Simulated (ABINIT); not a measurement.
An input for ABINIT 10.8.3 (patched build) (CoMo):

The input run.abi:

```
# Pseudopotentials
pp_dirpath "./"
pseudos "Mo.GGA_PBE-JTH.xml, Co.GGA_PBE-JTH.xml"

# Structure
acell 2.6949279053 2.6949279052 4.183618 Angstrom
rprim
     1.0000000000     0.0000000000     0.0000000000
    -0.5000000000     0.8660254038     0.0000000000
     0.0000000000     0.0000000000     1.0000000000
ntypat 3
znucl 42 27
natom 2
typat 1 2
xcart
    -0.0000000002     2.9402576671     0.0000000000
     2.5463378336     1.4701288333     3.9529461150

# Plane-wave basis
ecut 26.0
pawecutdg 48.0
pawxcdev 0

# k points
kptopt 1
ngkpt 7 7 5
nshiftk 1
shiftk 0.0 0.0 0.0

# Exchange and correlation
ixc 11

# Bands and occupations
nband 21
occopt 3
tsmear 0.05 eV

# Spin
nsppol 2
spinat
     0.0000000000     0.0000000000     1.0000000000
     0.0000000000     0.0000000000     2.0000000000

# SCF cycle
nstep 50
tolvrs 1.0e-9

# Output
iomode 3
prtwf 0
prtden 0
prteig 0
prtebands 0
enunit 2
```

Potentials or basis: JTH PAW PBE v2.0.

Launch:

```console
$ abinit run.abi > log 2>&1
```

Problem. How does this run end?

Solution. The run stopped without a result. It printed:

run.abo:

```text
.Version 10.8.3 of ABINIT
--- !ERROR
message: |
    Not enough pseudopotentials in input `pseudos` string, expecting npsp: 3
    Perhaps the separator (=a comma) is missing between pseudopotentials in input `pseudos` string.
...
```

Timing: the PBE single point behind this (2 atoms in its input) lasted 0.06 s of wall time on one thread of Arm Neoverse V1. The host was shared with other jobs, which can slow a run.
